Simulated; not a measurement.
# GaP: a line through an energy map

One line of a two-coordinate grid on GaP (P6_3mc, No. 186; 4 atoms in the cell): shift of Ga1 along [0 0 1] is varied, at volume per atom at fixed shape = 18.23 Å³.

Method: DFT PBEsol, scalar-relativistic, plane waves, PAW.

19 further runs of the same task are left out: 19 set aside as unsound or not needed.

## Step 1: The system as given

The structure is hexagonal, space group P6_3mc (No. 186). Conventional cell: a = 3.833 Å, b = 3.833 Å, c = 6.319 Å, α = 90.00°, β = 90.00°, γ = 120.00°. Ga (site symmetry 3m) is surrounded by 4 P at 2.35 to 2.36 Å. P (site symmetry 3m) is surrounded by 4 Ga at 2.35 to 2.36 Å.

As a file:

```xyz
4
Lattice="3.8331 0.0000 0.0000 -1.9166 3.3196 0.0000 0.0000 0.0000 6.3188" Properties=species:S:1:pos:R:3 pbc="T T T"
Ga    1.9166    1.1065    3.1598
Ga    0.0000    2.2131    0.0004
P     1.9166    1.1065    5.5222
P     0.0000    2.2131    2.3628
```

It goes back to an entry of the Materials Project, which need not be the stable form.

It is the result of an earlier relaxation at this level (volume 20.10 Å³/atom; gap on the mesh: 1.29 eV).

## Step 2: Plan of the line

Atoms count from 1 in the order of the input.

The energy is mapped over a free internal coordinate and the cell.

First coordinate, shift of Ga1 along [0 0 1], its symmetry partners moved as symmetry demands (measured in the relaxed cell): 7 values from −0.282 Å. Second coordinate, volume per atom at fixed shape: 7 values from 17.29 to 22.91 Å³.

Nothing else is relaxed (all other coordinates fixed). Energies count from the relaxed crystal. Points are written as (first, second).

## Step 3: Point (−0.282 Å, 18.23 Å³)

input.yaml reads:

```yaml
crystal:
  lattice:
    - [3.7099840758, 0.0, 0.0]
    - [-1.8549920379, 3.2129404573, 0.0]
    - [0.0, 0.0, 6.1157933955]
  atoms:
    - { symbol: Ga, position: [0.6666666667, 0.3333333333, 0.455431795] }
    - { symbol: Ga, position: [0.3333333333, 0.6666666667, -0.044568205] }
    - { symbol: P, position: [0.6666666667, 0.3333333333, 0.8739394569] }
    - { symbol: P, position: [0.3333333333, 0.6666666667, 0.3739394569] }
basis:
  ecutwfc: 420
kpoints:
  mp_grid: { grid: [9, 9, 4] }
hamiltonian:
  xc: pbesol
  pseudopotentials: { kind: paw, paw: { folder: soft_1 } }
scf:
  occupations: { method: gaussian, width: 0.05 }
output:
  forces: true
  stress: true
  eigenvalues: true
```

Started as:

```bash
> dft run input.yaml --threads 1 --pin off --max-ram 2048MiB --backend cpu --events-out ev --progress --plain --runs-dir out
```

Output:

```text
Warning: <dir> the record states the generating functional pbe (its physics header spells it `PBE`), which answers neither for hamiltonian.xc's functional nor for the pbesol family's — results may be inconsistent (PPs are generated against a specific XC)
Warning: <dir> the record states the generating functional pbe (its physics header spells it `PBE`), which answers neither for hamiltonian.xc's functional nor for the pbesol family's — results may be inconsistent (PPs are generated against a specific XC)
Warning: RAYON_NUM_THREADS=1 ignored (pool sized by the plan → 1); use --threads N
Engine: dft, aarch64-unknown-linux-gnu
Pseudopotentials: kind: paw
Pseudopotential: Ga, paw, valence charge 13, recommended cutoff 420 eV (normal), <dir>
Pseudopotential: P, paw, valence charge 5, recommended cutoff 420 eV (normal), <dir>
Functional definition: PBEsol
  exchange = pbesol_x
  correlation = pbesol_c
Crystal: 4 atoms, lattice volume = 72.900 Å³
Basis set: ecut = 420 eV, 1401 PW (Γ), exchange–correlation on 50×50×90 points (8 copies of the dense FFT grid, shifted against one another)
Bands: 22, of which v1, the nominal top of the filled ones, is band 18 counted from 1 (17 counted from 0)
Symmetry: 12 space group operations
Space group: P63mc (ITA 186), of the structure as read, at distance tolerance 4.2e-5 Å
k-points: 36 of 324 (time reversal used)
Non-local potential: Ga, projectors of the file, l = 0: 2, l = 1: 2, l = 2: 3, l = 3: 1
Non-local potential: P, projectors of the file, l = 0: 2, l = 1: 2, l = 2: 1
PAW form: soft (Blöchl's): semilocal exchange-correlation on the pseudo side does not see the compensation charge
PAW frozen core: Ga, regenerated for the run's functional, and the local potential with it (the file was generated under x = pbe(κ = 0.804, μ = 0.2195149727645171), c = pbe(β = 0.06672455060314922))
PAW frozen core: P, regenerated for the run's functional, and the local potential with it (the file was generated under x = pbe(κ = 0.804, μ = 0.2195149727645171), c = pbe(β = 0.06672455060314922))
PAW one-centre angular grid: Ga, 590 points (default); XC on 64 Gauss nodes
PAW one-centre angular grid: P, 110 points (default); XC on 64 Gauss nodes
Initial density: superposition of atomic densities (chi_scale 0.1, normalization cell, long waves kept (reshape's long-wave potential 0.00 eV rms))
Initial wavefunctions: pseudopotential atomic-orbital guess
Functional: x = pbesol(κ = 0.804, μ = 0.12345679012345678), c = pbesol(β = 0.046)
SCF iter   1: F=—  HF=-8967.600920 eV  |F-HF|=—  |Δ(HF+E_count)|=         —  Δρ=4.87e-2  dr2=1.50e0  ethr=3.10e-3  ⟨swp⟩=6.9  Hψ=4233  notcnv=0
preconditioner: auto → Resta (q_TF=auto, 2.426 Å⁻¹)  ε∞=4.5  [insulator: Δε(μ)=0.899 eV  Ē_g=14.031 eV  σ=0.050 eV  W_gap=1.00  n_scr=22 (ndim 8)  ℏωp=26.1 eV  f_vac=0.000  D(μ)=0.00/eV (n_scr^D=0)  ε∞_Penn≈4.5]
SCF iter   2: F=—  HF=-8967.286856 eV  |F-HF|=—  |Δ(HF+E_count)|=   3.14e-1  Δρ=2.82e-2  dr2=4.33e-1  ethr=3.10e-3  ⟨swp⟩=2.9  Hψ=1449  notcnv=0
SCF iter   3: F=—  HF=-8967.222856 eV  |F-HF|=—  |Δ(HF+E_count)|=   6.40e-2  Δρ=6.64e-3  dr2=2.76e-2  ethr=1.20e-3  ⟨swp⟩=2.4  Hψ=1584  notcnv=0
SCF iter   4: F=—  HF=-8967.197028 eV  |F-HF|=—  |Δ(HF+E_count)|=   2.58e-2  Δρ=2.41e-3  dr2=6.30e-3  ethr=7.66e-5  ⟨swp⟩=2.2  Hψ=1599  notcnv=0
SCF iter   5: F=—  HF=-8967.197362 eV  |F-HF|=—  |Δ(HF+E_count)|=   3.34e-4  Δρ=9.00e-4  dr2=6.95e-4  ethr=1.75e-5  ⟨swp⟩=2.4  Hψ=1477  notcnv=0
SCF iter   6: F=—  HF=-8967.197986 eV  |F-HF|=—  |Δ(HF+E_count)|=   6.25e-4  Δρ=1.20e-4  dr2=1.44e-5  ethr=1.93e-6  ⟨swp⟩=2.9  Hψ=1438  notcnv=0
SCF iter   7: F=—  HF=-8967.198015 eV  |F-HF|=—  |Δ(HF+E_count)|=   2.83e-5  Δρ=3.67e-5  dr2=7.38e-7  ethr=3.99e-8  ⟨swp⟩=2.9  Hψ=1618  notcnv=0
SCF iter   8: F=-8967.198016 eV  HF=-8967.198016 eV  |F-HF|=3.60e-8  |Δ(HF+E_count)|=   1.46e-6  Δρ=6.33e-6  dr2=2.81e-8  ethr=2.78e-10  ⟨swp⟩=7.8  Hψ=4103  notcnv=0
SCF 1 converged in 8 iterations: F = -8967.198016 eV  dr2 = 2.81e-8
SCF converged after 8 iterations
Free energy (F): -8967.198016 eV
Harris-Foulkes:  -8967.198016 eV  (|F-HF|=3.60e-8)
Internal energy: -8967.198016 eV  (E = F + TS)
E sigma→0 (E₀):  -8967.198016 eV
Fermi energy:    9.202695 eV
--- Per-component energies (eV) ---
  E_band       = -84.492756
  E_kinetic    = 369.545638
  E_local      = -3230.226435  (includes V_loc(G=0)·N_el)
  E_nonlocal   = -117.513865
  E_hartree    = 1981.463395
  E_xc         = -274.240042
  E_vxc        = -239.693970  (∫ρ·V_xc dr)
  E_paw        = -4990.609941  (= ΣΔE_a)
  E_vpaw       = -829.529518  (= ΣTr[D̂ρ^β])
  E_aug_tail   = -0.000388  (compensation charges beyond the density's cutoff)
  E_ewald      = -2707.434529
  E_core_change = 1.818150  (= ΣΔE_core)
  E_smearing   = -0.000000  (= −TS)
  E_closure    = 0.000000  (closes the sum)
  Σ components = -8967.198016   (vs F -8967.198016, Δ=0.00e0)
--- Forces (eV/Å), atoms counted from 1 ---
  atom   1  Ga     0.00000000    -0.00000000     1.92869548
  atom   2  Ga     0.00000000     0.00000000     1.92869548
  atom   3  P      0.00000000     0.00000000    -1.92870570
  atom   4  P      0.00000000    -0.00000000    -1.92870570
  max |Σ_I F_I| component: 2.04e-5 eV/Å
--- Stress (GPa, compression-positive) ---
       18.854877       0.000000       0.000000
        0.000000      18.854877       0.000000
        0.000000       0.000000       1.896042
  P = ⅓ Tr σ = 13.2019 GPa (132.019 kbar)
--- Band table (eV; the first three rows and the last of 36) ---
  k-point 0: bands = ["-6.6935", "-6.5762", "-6.5652", "-6.5652", "-6.5570", "-6.5570", "-6.4075", "-6.4075", "-6.3773", "-6.3773", "-4.9736", "-2.8724", "1.9015", "6.8777", "6.8777", "8.0434", "8.0434", "8.9594", "9.5896", "11.2283", "11.9848", "11.9848"]
  k-point 1: bands = ["-6.6783", "-6.5963", "-6.5647", "-6.5647", "-6.5588", "-6.5588", "-6.4025", "-6.4025", "-6.3812", "-6.3812", "-4.7580", "-3.3435", "2.7856", "7.0215", "7.0215", "7.2254", "7.8385", "7.8385", "9.8054", "11.3805", "12.1456", "12.1456"]
  k-point 2: bands = ["-6.6396", "-6.6396", "-6.5623", "-6.5623", "-6.5623", "-6.5623", "-6.3913", "-6.3913", "-6.3913", "-6.3913", "-4.1563", "-4.1563", "4.7986", "4.7986", "7.4004", "7.4004", "7.4004", "7.4004", "10.4463", "10.4463", "12.6178", "12.6178"]
  k-point 35: bands = ["-6.6885", "-6.6885", "-6.4953", "-6.4953", "-6.4647", "-6.4647", "-6.4087", "-6.4087", "-6.4034", "-6.4034", "-1.6290", "-1.6290", "0.9276", "0.9276", "3.5247", "3.5247", "7.0912", "7.0912", "10.7290", "10.7290", "13.5059", "13.5059"]
```

Run time: 13 s. Hardware: 1 thread of Arm Neoverse N1, shared host; peak memory 0.34 GiB.

Energy on the map's scale: 223 meV/atom.

## Step 4: The run at (−0.188 Å, 18.23 Å³)

input.yaml, as its differences from that of step 3:

```diff
@@ -6,4 +6,4 @@
   atoms:
-    - { symbol: Ga, position: [0.6666666667, 0.3333333333, 0.455431795] }
-    - { symbol: Ga, position: [0.3333333333, 0.6666666667, -0.044568205] }
+    - { symbol: Ga, position: [0.6666666667, 0.3333333333, 0.4703080443] }
+    - { symbol: Ga, position: [0.3333333333, 0.6666666667, -0.0296919557] }
     - { symbol: P, position: [0.6666666667, 0.3333333333, 0.8739394569] }
```

Started as:

```bash
> dft run input.yaml --threads 1 --pin off --max-ram 2048MiB --backend cpu --events-out ev --progress --plain --runs-dir out
```

Output:

```text
[... 35 lines left out ...]
SCF 1 converged in 8 iterations: F = -8967.524769 eV  dr2 = 3.20e-8
SCF converged after 8 iterations
Free energy (F): -8967.524769 eV
Harris-Foulkes:  -8967.524769 eV  (|F-HF|=5.06e-8)
Internal energy: -8967.524769 eV  (E = F + TS)
E sigma→0 (E₀):  -8967.524769 eV
Fermi energy:    9.188522 eV
--- Per-component energies (eV) ---
  E_band       = -82.925643
  E_kinetic    = 369.097792
  E_local      = -3224.705863  (includes V_loc(G=0)·N_el)
  E_nonlocal   = -117.437196
  E_hartree    = 1979.902298
  E_xc         = -274.040084
  E_vxc        = -239.462648  (∫ρ·V_xc dr)
  E_paw        = -4990.970519  (= ΣΔE_a)
  E_vpaw       = -830.224593  (= ΣTr[D̂ρ^β])
  E_aug_tail   = -0.000387  (compensation charges beyond the density's cutoff)
  E_ewald      = -2711.188960
  E_core_change = 1.818150  (= ΣΔE_core)
  E_smearing   = -0.000000  (= −TS)
  E_closure    = 0.000000  (closes the sum)
  Σ components = -8967.524769   (vs F -8967.524769, Δ=0.00e0)
--- Forces (eV/Å), atoms counted from 1 ---
  atom   1  Ga     0.00000000    -0.00000000     1.61541483
  atom   2  Ga     0.00000000     0.00000000     1.61541483
  atom   3  P     -0.00000000     0.00000000    -1.61542968
  atom   4  P      0.00000000    -0.00000000    -1.61542968
  max |Σ_I F_I| component: 2.97e-5 eV/Å
--- Stress (GPa, compression-positive) ---
       16.150085       0.000000       0.000000
        0.000000      16.150085       0.000000
        0.000000       0.000000       3.354494
  P = ⅓ Tr σ = 11.8849 GPa (118.849 kbar)
--- Band table (eV; the first three rows and the last of 36) ---
  k-point 0: bands = ["-6.6081", "-6.4873", "-6.4873", "-6.4779", "-6.4759", "-6.4759", "-6.3425", "-6.3425", "-6.3122", "-6.3122", "-4.9881", "-2.7789", "1.6392", "6.9398", "6.9398", "8.1867", "8.1867", "8.8249", "9.7196", "11.1559", "11.9951", "11.9951"]
  k-point 1: bands = ["-6.5918", "-6.5013", "-6.4863", "-6.4863", "-6.4782", "-6.4782", "-6.3375", "-6.3375", "-6.3161", "-6.3161", "-4.7648", "-3.2882", "2.5594", "7.0585", "7.0909", "7.0909", "7.9628", "7.9628", "9.9329", "11.4688", "12.1727", "12.1727"]
  k-point 2: bands = ["-6.5498", "-6.5498", "-6.4829", "-6.4829", "-6.4829", "-6.4829", "-6.3262", "-6.3262", "-6.3262", "-6.3262", "-4.1413", "-4.1413", "4.6081", "4.6081", "7.4920", "7.4920", "7.4920", "7.4920", "10.5626", "10.5626", "12.6798", "12.6798"]
  k-point 35: bands = ["-6.6147", "-6.6147", "-6.4237", "-6.4237", "-6.3964", "-6.3964", "-6.3417", "-6.3417", "-6.3344", "-6.3344", "-1.6283", "-1.6283", "1.0131", "1.0131", "3.6371", "3.6371", "6.8739", "6.8739", "10.8543", "10.8543", "13.3826", "13.3826"]
```

It took 13 s on 1 thread of Arm Neoverse N1, shared host; peak memory 0.34 GiB.

Energy on the map's scale: 141 meV/atom.

## Step 5: Point (−0.094 Å, 18.23 Å³)

input.yaml, as its differences from that of step 4:

```diff
@@ -6,4 +6,4 @@
   atoms:
-    - { symbol: Ga, position: [0.6666666667, 0.3333333333, 0.4703080443] }
-    - { symbol: Ga, position: [0.3333333333, 0.6666666667, -0.0296919557] }
+    - { symbol: Ga, position: [0.6666666667, 0.3333333333, 0.4851842937] }
+    - { symbol: Ga, position: [0.3333333333, 0.6666666667, -0.0148157063] }
     - { symbol: P, position: [0.6666666667, 0.3333333333, 0.8739394569] }
```

Started as:

```bash
> dft run input.yaml --threads 1 --pin off --max-ram 2048MiB --backend cpu --events-out ev --progress --plain --runs-dir out
```

Output:

```text
Warning: <dir> the record states the generating functional pbe (its physics header spells it `PBE`), which answers neither for hamiltonian.xc's functional nor for the pbesol family's — results may be inconsistent (PPs are generated against a specific XC)
Warning: <dir> the record states the generating functional pbe (its physics header spells it `PBE`), which answers neither for hamiltonian.xc's functional nor for the pbesol family's — results may be inconsistent (PPs are generated against a specific XC)
Warning: RAYON_NUM_THREADS=1 ignored (pool sized by the plan → 1); use --threads N
[... 7 set-up lines as earlier in the session ...]
Crystal: 4 atoms, lattice volume = 72.900 Å³
Basis set: ecut = 420 eV, 1401 PW (Γ), exchange–correlation on 50×50×90 points (8 copies of the dense FFT grid, shifted against one another)
Bands: 22, of which v1, the nominal top of the filled ones, is band 18 counted from 1 (17 counted from 0)
[... 2 set-up lines as earlier in the session ...]
k-points: 36 of 324 (time reversal used)
[... 10 set-up lines as earlier in the session ...]
SCF iter   1: F=—  HF=-8968.145842 eV  |F-HF|=—  |Δ(HF+E_count)|=         —  Δρ=4.87e-2  dr2=1.42e0  ethr=3.10e-3  ⟨swp⟩=7.0  Hψ=4296  notcnv=0
preconditioner: auto → Resta (q_TF=auto, 2.426 Å⁻¹)  ε∞=4.4  [insulator: Δε(μ)=1.457 eV  Ē_g=14.064 eV  σ=0.050 eV  W_gap=1.00  n_scr=22 (ndim 8)  ℏωp=26.1 eV  f_vac=0.000  D(μ)=0.00/eV (n_scr^D=0)  ε∞_Penn≈4.4]
SCF iter   2: F=—  HF=-8967.856667 eV  |F-HF|=—  |Δ(HF+E_count)|=   2.89e-1  Δρ=2.81e-2  dr2=4.26e-1  ethr=3.10e-3  ⟨swp⟩=2.7  Hψ=1388  notcnv=0
SCF iter   3: F=—  HF=-8967.792013 eV  |F-HF|=—  |Δ(HF+E_count)|=   6.47e-2  Δρ=6.47e-3  dr2=2.59e-2  ethr=1.18e-3  ⟨swp⟩=2.0  Hψ=1576  notcnv=0
SCF iter   4: F=—  HF=-8967.766568 eV  |F-HF|=—  |Δ(HF+E_count)|=   2.54e-2  Δρ=2.29e-3  dr2=5.95e-3  ethr=7.21e-5  ⟨swp⟩=2.2  Hψ=1590  notcnv=0
SCF iter   5: F=—  HF=-8967.766868 eV  |F-HF|=—  |Δ(HF+E_count)|=   3.00e-4  Δρ=9.12e-4  dr2=6.41e-4  ethr=1.65e-5  ⟨swp⟩=2.4  Hψ=1486  notcnv=0
SCF iter   6: F=—  HF=-8967.767455 eV  |F-HF|=—  |Δ(HF+E_count)|=   5.88e-4  Δρ=1.28e-4  dr2=1.57e-5  ethr=1.78e-6  ⟨swp⟩=3.0  Hψ=1444  notcnv=0
SCF iter   7: F=—  HF=-8967.767485 eV  |F-HF|=—  |Δ(HF+E_count)|=   2.95e-5  Δρ=3.62e-5  dr2=7.23e-7  ethr=4.35e-8  ⟨swp⟩=2.9  Hψ=1564  notcnv=0
SCF iter   8: F=-8967.767486 eV  HF=-8967.767486 eV  |F-HF|=4.73e-8  |Δ(HF+E_count)|=   1.45e-6  Δρ=6.25e-6  dr2=3.22e-8  ethr=2.78e-10  ⟨swp⟩=7.6  Hψ=4044  notcnv=0
SCF 1 converged in 8 iterations: F = -8967.767486 eV  dr2 = 3.22e-8
SCF converged after 8 iterations
Free energy (F): -8967.767486 eV
Harris-Foulkes:  -8967.767486 eV  (|F-HF|=4.73e-8)
Internal energy: -8967.767486 eV  (E = F + TS)
E sigma→0 (E₀):  -8967.767486 eV
Fermi energy:    9.126054 eV
--- Per-component energies (eV) ---
  E_band       = -81.784230
  E_kinetic    = 368.744999
  E_local      = -3220.023025  (includes V_loc(G=0)·N_el)
  E_nonlocal   = -117.382793
  E_hartree    = 1978.454882
  E_xc         = -273.876154
  E_vxc        = -239.271715  (∫ρ·V_xc dr)
  E_paw        = -4991.249426  (= ΣΔE_a)
  E_vpaw       = -830.761159  (= ΣTr[D̂ρ^β])
  E_aug_tail   = -0.000384  (compensation charges beyond the density's cutoff)
  E_ewald      = -2714.253736
  E_core_change = 1.818150  (= ΣΔE_core)
  E_smearing   = -0.000000  (= −TS)
  E_closure    = -0.000000  (closes the sum)
  Σ components = -8967.767486   (vs F -8967.767486, Δ=0.00e0)
--- Forces (eV/Å), atoms counted from 1 ---
  atom   1  Ga    -0.00000000    -0.00000000     0.99855982
  atom   2  Ga     0.00000000     0.00000000     0.99855982
  atom   3  P      0.00000000     0.00000000    -0.99857241
  atom   4  P      0.00000000    -0.00000000    -0.99857241
  max |Σ_I F_I| component: 2.52e-5 eV/Å
--- Stress (GPa, compression-positive) ---
       13.232788       0.000000       0.000000
        0.000000      13.232788       0.000000
       -0.000000       0.000000       6.069441
  P = ⅓ Tr σ = 10.8450 GPa (108.450 kbar)
--- Band table (eV; the first three rows and the last of 36) ---
  k-point 0: bands = ["-6.5480", "-6.4273", "-6.4273", "-6.4123", "-6.4121", "-6.4121", "-6.2967", "-6.2967", "-6.2665", "-6.2665", "-4.9984", "-2.6720", "1.3404", "6.9996", "6.9996", "8.3408", "8.3408", "8.5919", "9.8685", "11.1153", "11.9969", "11.9969"]
  k-point 1: bands = ["-6.5314", "-6.4373", "-6.4258", "-6.4258", "-6.4150", "-6.4150", "-6.2916", "-6.2916", "-6.2703", "-6.2703", "-4.7686", "-3.2283", "2.3051", "6.8476", "7.1588", "7.1588", "8.0937", "8.0937", "10.0797", "11.5795", "12.1958", "12.1958"]
  k-point 2: bands = ["-6.4880", "-6.4880", "-6.4211", "-6.4211", "-6.4211", "-6.4211", "-6.2803", "-6.2803", "-6.2803", "-6.2803", "-4.1250", "-4.1250", "4.3897", "4.3897", "7.5848", "7.5848", "7.5848", "7.5848", "10.7005", "10.7005", "12.7448", "12.7448"]
  k-point 35: bands = ["-6.5595", "-6.5595", "-6.3709", "-6.3709", "-6.3521", "-6.3521", "-6.2931", "-6.2931", "-6.2862", "-6.2862", "-1.6425", "-1.6425", "1.1067", "1.1067", "3.7538", "3.7538", "6.6678", "6.6678", "10.9393", "10.9393", "13.2444", "13.2444"]
```

Wall time 12 s (1 thread of Arm Neoverse N1, shared host); peak memory 0.34 GiB.

That is 80 meV/atom from the zero.

(Continued in part 2 of 2.)
